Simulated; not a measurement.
# Ti3Nb (Pm-3m): notebook

The runs below take Ti3Nb through single point, equation of state, with LDA.

Program: an electronic-structure code. These are calculated values, not measurements. Logs are shortened: lines on timing, memory, paths and dates and some standing lists are left out, and cuts for length are marked.

### Step 1. The crystal as given

Symmetry: Pm-3m, No. 221, cubic system. The conventional cell has a = 4.133 Å, b = 4.133 Å, c = 4.133 Å, α = 90.00°, β = 90.00°, γ = 90.00°. Nb (site symmetry m-3m) has 12 Ti at 2.92 Å as nearest neighbours. Ti (site symmetry 4/mmm) has 4 Nb at 2.92 Å and 8 Ti at 2.92 Å as nearest neighbours.

The cell comes from a database or a generator and needn't be the stable form of this composition.

### Step 2. Single point, LDA, 16.60 Å³/atom (volume scaled by 0.94)

input.yaml

```yaml
crystal:
  lattice:
    - [4.0490535481, 0.0, 0.0]
    - [0.0, 4.0490535481, 0.0]
    - [0.0, 0.0, 4.0490535481]
  atoms:
    - { symbol: Nb, position: [0.0, 0.0, 0.0] }
    - { symbol: Ti, position: [0.5, 0.5, 0.0] }
    - { symbol: Ti, position: [0.5, 0.0, 0.5] }
    - { symbol: Ti, position: [0.0, 0.5, 0.5] }
hamiltonian:
  xc: lda
  pseudopotentials: { kind: paw }
kpoints:
  mp_grid: { grid: [7, 7, 7] }
scf:
  occupations: { method: fermi_dirac, width: 0.05 }
output:
  forces: true
  stress: true
  eigenvalues: true
```

Potentials or basis: built-in PAW.

Run with:

```bash
$ dft run input.yaml --threads 2 --pin off --max-ram 5632MiB --backend cpu --events-out ev --progress --plain --runs-dir out
```

Log:

```text
Warning: RAYON_NUM_THREADS=2 ignored (pool sized by the plan → 2); use --threads N
Engine: dft, x86_64-unknown-linux-gnu
Pseudopotentials: kind: paw
Pseudopotential: Nb, paw, valence charge 13, recommended cutoff 420 eV (normal), Nb.paw
Pseudopotential: Ti, paw, valence charge 12, recommended cutoff 420 eV (normal), Ti.paw
Functional definition: SPW92
  exchange = slater_x
  correlation = pw_c
Crystal: 4 atoms, lattice volume = 66.384 Å³
Basis set: ecut = 420 eV, 1309 PW (Γ)
Bands: 30, of which v1, the nominal top of the filled ones, is band 25 counted from 1 (24 counted from 0)
Symmetry: 48 space group operations
Space group: Pm-3m (ITA 221), of the structure as read, at distance tolerance 4.0e-5 Å
k-points: 20 of 343
Non-local potential: Nb, projectors of the file, l = 0: 3, l = 1: 2, l = 2: 2, l = 3: 1
Non-local potential: Ti, projectors of the file, l = 0: 3, l = 1: 2, l = 2: 3, l = 3: 1
PAW form: soft (Blöchl's): semilocal exchange-correlation on the pseudo side does not see the compensation charge
PAW frozen core: Nb, regenerated for the run's functional, and the local potential with it (the file was generated under x = pbe(κ = 0.804, μ = 0.2195149727645171), c = pbe(β = 0.06672455060314922))
PAW frozen core: Ti, regenerated for the run's functional, and the local potential with it (the file was generated under x = pbe(κ = 0.804, μ = 0.2195149727645171), c = pbe(β = 0.06672455060314922))
PAW one-centre angular grid: Nb, 590 points (default); XC on 64 Gauss nodes
PAW one-centre angular grid: Ti, 590 points (default); XC on 64 Gauss nodes
Initial density: superposition of atomic densities (neutral atoms: chi_scale 0, normalization atom), corrected by the library's trained network
Initial wavefunctions: pseudopotential atomic-orbital guess
Functional: x = slater, c = lda
SCF iter   1: F=—  HF=-11793.183136 eV  |F-HF|=—  |Δ(HF+E_count)|=         —  Δρ=8.20e-3  dr2=6.23e-2  ethr=1.77e-3  ⟨swp⟩=4.2  Hψ=2312  notcnv=0
preconditioner: auto → Kerker (q_TF=auto, 2.594 Å⁻¹)  [metal: Δε(μ)=0.023 eV  Ē_g=2.745 eV  σ=0.050 eV  W_gap=0.11  n_scr=18 (ndim 8)  ℏωp=18.8 eV  f_vac=0.000  D(μ)=5.30/eV (n_scr^D=56)]
SCF iter   2: F=—  HF=-11793.174873 eV  |F-HF|=—  |Δ(HF+E_count)|=   8.26e-3  Δρ=4.26e-3  dr2=1.38e-2  ethr=1.27e-4  ⟨swp⟩=1.3  Hψ=767  notcnv=0
SCF iter   3: F=—  HF=-11793.172756 eV  |F-HF|=—  |Δ(HF+E_count)|=   2.12e-3  Δρ=6.18e-4  dr2=2.30e-4  ethr=2.83e-5  ⟨swp⟩=2.0  Hψ=728  notcnv=0
SCF iter   4: F=—  HF=-11793.172705 eV  |F-HF|=—  |Δ(HF+E_count)|=   5.13e-5  Δρ=1.19e-4  dr2=1.47e-5  ethr=4.69e-7  ⟨swp⟩=2.4  Hψ=880  notcnv=0
SCF iter   5: F=—  HF=-11793.172696 eV  |F-HF|=—  |Δ(HF+E_count)|=   9.36e-6  Δρ=3.41e-5  dr2=6.46e-7  ethr=3.00e-8  ⟨swp⟩=2.4  Hψ=906  notcnv=0
SCF iter   6: F=—  HF=-11793.172696 eV  |F-HF|=—  |Δ(HF+E_count)|=   2.69e-7  Δρ=1.16e-5  dr2=1.44e-7  ethr=2.04e-10  ⟨swp⟩=5.7  Hψ=2232  notcnv=0
SCF iter   7: F=-11793.172696 eV  HF=-11793.172696 eV  |F-HF|=7.42e-9  |Δ(HF+E_count)|=   1.70e-8  Δρ=2.78e-6  dr2=9.30e-9  ethr=2.04e-10  ⟨swp⟩=3.7  Hψ=1720  notcnv=0
SCF 1 converged in 7 iterations: F = -11793.172696 eV  dr2 = 9.30e-9
SCF converged after 7 iterations
Free energy (F): -11793.172696 eV
Harris-Foulkes:  -11793.172696 eV  (|F-HF|=7.42e-9)
Internal energy: -11793.125887 eV  (E = F + TS)
E sigma→0 (E₀):  -11793.149291 eV
Entropy (-TS):   -0.046808 eV (-11.702 meV/atom)
Fermi energy:    15.178714 eV
--- Per-component energies (eV) ---
  E_band       = -498.274141
  E_kinetic    = 1218.021730
  E_local      = -3026.474551  (includes V_loc(G=0)·N_el)
  E_nonlocal   = 161.655677
  E_hartree    = 1177.678480
  E_xc         = -465.878078
  E_vxc        = -579.475083  (∫ρ·V_xc dr)
  E_paw        = -5962.945603  (= ΣΔE_a)
  E_vpaw       = -627.359751  (= ΣTr[D̂ρ^β])
  E_aug_tail   = 0.000307  (compensation charges beyond the density's cutoff)
  E_ewald      = -4896.587396
  E_core_change = 1.403545  (= ΣΔE_core)
  E_smearing   = -0.046808  (= −TS)
  E_closure    = 0.000000  (closes the sum)
  Σ components = -11793.172696   (vs F -11793.172696, Δ=0.00e0)
--- Forces (eV/Å), atoms counted from 1 ---
  atom   1  Nb     0.00000000     0.00000000     0.00000000
  atom   2  Ti     0.00000000    -0.00000000     0.00000000
  atom   3  Ti     0.00000000    -0.00000000    -0.00000000
  atom   4  Ti     0.00000000     0.00000000    -0.00000000
  max |Σ_I F_I| component: 1.31e-28 eV/Å
--- Stress (GPa, compression-positive) ---
       -1.973256       0.000000       0.000000
        0.000000      -1.973256       0.000000
        0.000000       0.000000      -1.973256
  P = ⅓ Tr σ = -1.9733 GPa (-19.733 kbar)
--- Band table (eV; the first three rows and the last of 20) ---
  k-point 0: bands = ["-40.8563", "-40.6930", "-40.6930", "-38.9640", "-17.6682", "-17.6682", "-17.6682", "-17.3034", "-17.3034", "-17.3034", "-17.1058", "-17.1058", "-17.1058", "-15.0782", "-15.0782", "-15.0782", "8.9714", "11.6668", "11.6668", "12.4037", "12.7805", "12.7805", "12.7805", "15.8741", "15.8741", "15.8741", "17.7922", "17.7922", "18.5513", "18.5513"]
  k-point 1: bands = ["-40.8486", "-40.6999", "-40.6929", "-38.9651", "-17.6489", "-17.6489", "-17.6388", "-17.3094", "-17.3094", "-17.3060", "-17.1301", "-17.1151", "-17.1151", "-15.0974", "-15.0851", "-15.0851", "9.2150", "11.8157", "11.8331", "12.5341", "12.8938", "12.9276", "12.9276", "15.6753", "15.9893", "15.9893", "17.5060", "17.5060", "17.5945", "17.8460"]
  k-point 2: bands = ["-40.8277", "-40.7187", "-40.6927", "-38.9674", "-17.5972", "-17.5972", "-17.5576", "-17.3337", "-17.3337", "-17.3118", "-17.1996", "-17.1335", "-17.1335", "-15.1407", "-15.1007", "-15.1007", "9.8986", "12.0477", "12.2618", "12.9268", "13.2192", "13.3577", "13.3577", "15.1652", "16.1948", "16.1948", "16.3720", "16.3720", "16.7927", "17.0902"]
  k-point 19: bands = ["-40.7488", "-40.7410", "-40.7410", "-38.9703", "-17.7689", "-17.6659", "-17.6659", "-17.6586", "-17.1405", "-17.1405", "-17.1329", "-17.0980", "-17.0980", "-15.0873", "-15.0749", "-15.0749", "11.9316", "12.0487", "12.0487", "12.5579", "15.2755", "15.2755", "15.4276", "15.7702", "15.7702", "15.8282", "15.8336", "15.8336", "15.9190", "16.0485"]
```

It took 1.5 s on 2 threads of Intel Xeon Platinum 8259CL at 2.50GHz (Skylake/Cascade Lake), shared host; peak memory 0.41 GiB.

Results:

```
Free energy            : -11793.1727 eV
Pressure               : -2.0 GPa
Band gap on the k mesh : none (metal or under the smearing width)
```

Caveat: the PAW data sets come from PBE, with cores solved anew for the run's functional, which leaves a small shift of forces and pressure.

### Step 3. Single point, LDA, 16.95 Å³/atom (volume scaled by 0.96)

input.yaml: that of step 2 with these lines changed.

```diff
@@ -2,5 +2,5 @@
   lattice:
-    - [4.0490535481, 0.0, 0.0]
-    - [0.0, 4.0490535481, 0.0]
-    - [0.0, 0.0, 4.0490535481]
+    - [4.0775689492, 0.0, 0.0]
+    - [0.0, 4.0775689492, 0.0]
+    - [0.0, 0.0, 4.0775689492]
   atoms:
```

Potentials or basis: built-in PAW.

Run with:

```bash
$ dft run input.yaml --threads 2 --pin off --max-ram 5632MiB --backend cpu --events-out ev --progress --plain --runs-dir out
```

Run time: 1.7 s. Hardware: 2 threads of Intel Xeon Platinum 8259CL at 2.50GHz (Skylake/Cascade Lake), shared host; peak memory 0.41 GiB.

Results (log left out):

```yaml
Free_energy: -11793.1434 eV
Pressure: -4.6 GPa
Band_gap_on_the_k_mesh: none (metal or under the smearing width)
```

Caveat: the PAW data sets come from PBE, with cores solved anew for the run's functional, which leaves a small shift of forces and pressure.

### Step 4. Single point, LDA, 17.30 Å³/atom (volume scaled by 0.98)

input.yaml: that of step 3 with these lines changed.

```diff
@@ -2,5 +2,5 @@
   lattice:
-    - [4.0775689492, 0.0, 0.0]
-    - [0.0, 4.0775689492, 0.0]
-    - [0.0, 0.0, 4.0775689492]
+    - [4.105691003, 0.0, 0.0]
+    - [0.0, 4.105691003, 0.0]
+    - [0.0, 0.0, 4.105691003]
   atoms:
```

Run with:

```bash
$ dft run input.yaml --threads 2 --pin off --max-ram 5632MiB --backend cpu --events-out ev --progress --plain --runs-dir out
```

Run time: 1.6 s. Hardware: 2 threads of Intel Xeon Platinum 8259CL at 2.50GHz (Skylake/Cascade Lake), shared host; peak memory 0.41 GiB.

It converged, with:

```yaml
Free_energy: -11793.0918 eV
Pressure: -7.0 GPa
Band_gap_on_the_k_mesh: none (metal or under the smearing width)
```

Caveat: the PAW data sets come from PBE, with cores solved anew for the run's functional, which leaves a small shift of forces and pressure.

### Step 5. Single point, LDA, 17.66 Å³/atom

input.yaml: that of step 4 with these lines changed.

```diff
@@ -2,5 +2,5 @@
   lattice:
-    - [4.105691003, 0.0, 0.0]
-    - [0.0, 4.105691003, 0.0]
-    - [0.0, 0.0, 4.105691003]
+    - [4.133433, 0.0, 0.0]
+    - [0.0, 4.133433, 0.0]
+    - [0.0, 0.0, 4.133433]
   atoms:
```

Run with:

```bash
$ dft run input.yaml --threads 2 --pin off --max-ram 5632MiB --backend cpu --events-out ev --progress --plain --runs-dir out
```

Wall time 1.6 s (2 threads of Intel Xeon Platinum 8259CL at 2.50GHz (Skylake/Cascade Lake), shared host); peak memory 0.41 GiB.

It converged, with:

| Property | Result |
| --- | --- |
| Free energy | -11793.0200 eV |
| Pressure | -9.2 GPa |
| Band gap on the k mesh | none (metal or under the smearing width) |

Caveat: the PAW data sets come from PBE, with cores solved anew for the run's functional, which leaves a small shift of forces and pressure.

### Step 6. Single point, LDA, 18.01 Å³/atom (volume scaled by 1.02)

input.yaml: that of step 5 with these lines changed.

```diff
@@ -2,5 +2,5 @@
   lattice:
-    - [4.133433, 0.0, 0.0]
-    - [0.0, 4.133433, 0.0]
-    - [0.0, 0.0, 4.133433]
+    - [4.1608075262, 0.0, 0.0]
+    - [0.0, 4.1608075262, 0.0]
+    - [0.0, 0.0, 4.1608075262]
   atoms:
```

Potentials or basis: built-in PAW.

Run with:

```bash
$ dft run input.yaml --threads 2 --pin off --max-ram 5632MiB --backend cpu --events-out ev --progress --plain --runs-dir out
```

Wall time 1.7 s (2 threads of Intel Xeon Platinum 8259CL at 2.50GHz (Skylake/Cascade Lake), shared host); peak memory 0.42 GiB.

Results (log left out):

```
Free energy            : -11792.9299 eV
Pressure               : -11.2 GPa
Band gap on the k mesh : none (metal or under the smearing width)
```

Caveat: the PAW data sets come from PBE, with cores solved anew for the run's functional, which leaves a small shift of forces and pressure.

### Step 7. Single point, LDA, 18.36 Å³/atom (volume scaled by 1.04)

input.yaml: that of step 6 with these lines changed.

```diff
@@ -2,5 +2,5 @@
   lattice:
-    - [4.1608075262, 0.0, 0.0]
-    - [0.0, 4.1608075262, 0.0]
-    - [0.0, 0.0, 4.1608075262]
+    - [4.187826514, 0.0, 0.0]
+    - [0.0, 4.187826514, 0.0]
+    - [0.0, 0.0, 4.187826514]
   atoms:
```

Run with:

```bash
$ dft run input.yaml --threads 2 --pin off --max-ram 5632MiB --backend cpu --events-out ev --progress --plain --runs-dir out
```

It took 1.9 s on 2 threads of Intel Xeon Platinum 8259CL at 2.50GHz (Skylake/Cascade Lake), shared host; peak memory 0.42 GiB.

It converged, with:

| Item | Value |
| --- | --- |
| Free energy | -11792.8233 eV |
| Pressure | -13.0 GPa |
| Band gap on the k mesh | none (metal or under the smearing width) |

Caveat: the PAW data sets come from PBE, with cores solved anew for the run's functional, which leaves a small shift of forces and pressure.

### Step 8. Single point, LDA, 18.71 Å³/atom (volume scaled by 1.06)

input.yaml: that of step 7 with these lines changed.

```diff
@@ -2,5 +2,5 @@
   lattice:
-    - [4.187826514, 0.0, 0.0]
-    - [0.0, 4.187826514, 0.0]
-    - [0.0, 0.0, 4.187826514]
+    - [4.2145012874, 0.0, 0.0]
+    - [0.0, 4.2145012874, 0.0]
+    - [0.0, 0.0, 4.2145012874]
   atoms:
```

Run with:

```bash
$ dft run input.yaml --threads 2 --pin off --max-ram 5632MiB --backend cpu --events-out ev --progress --plain --runs-dir out
```

It took 1.7 s on 2 threads of Intel Xeon Platinum 8259CL at 2.50GHz (Skylake/Cascade Lake), shared host; peak memory 0.39 GiB.

It converged, with:

```
Free energy            : -11792.7017 eV
Pressure               : -14.6 GPa
Band gap on the k mesh : none (metal or under the smearing width)
```

Caveat: the PAW data sets come from PBE, with cores solved anew for the run's functional, which leaves a small shift of forces and pressure.

### Step 9. Equation of state, LDA

Potentials or basis: built-in PAW.

No new run: the results of the series are fitted here.

What came out:

```yaml
Equilibrium_volume: "16.36 Å³/atom (rough: see the caveat)"
Bulk_modulus: 139 GPa (rough)
```

Energy against volume, from the lowest point:
```csv
volume (Å³/atom),energy (meV/atom)
16.596,0.00
16.949,7.33
17.302,20.23
17.655,38.18
18.008,60.70
18.361,87.35
18.715,117.74
```

Caveat: the minimum lies near or beyond the end of the volumes run.
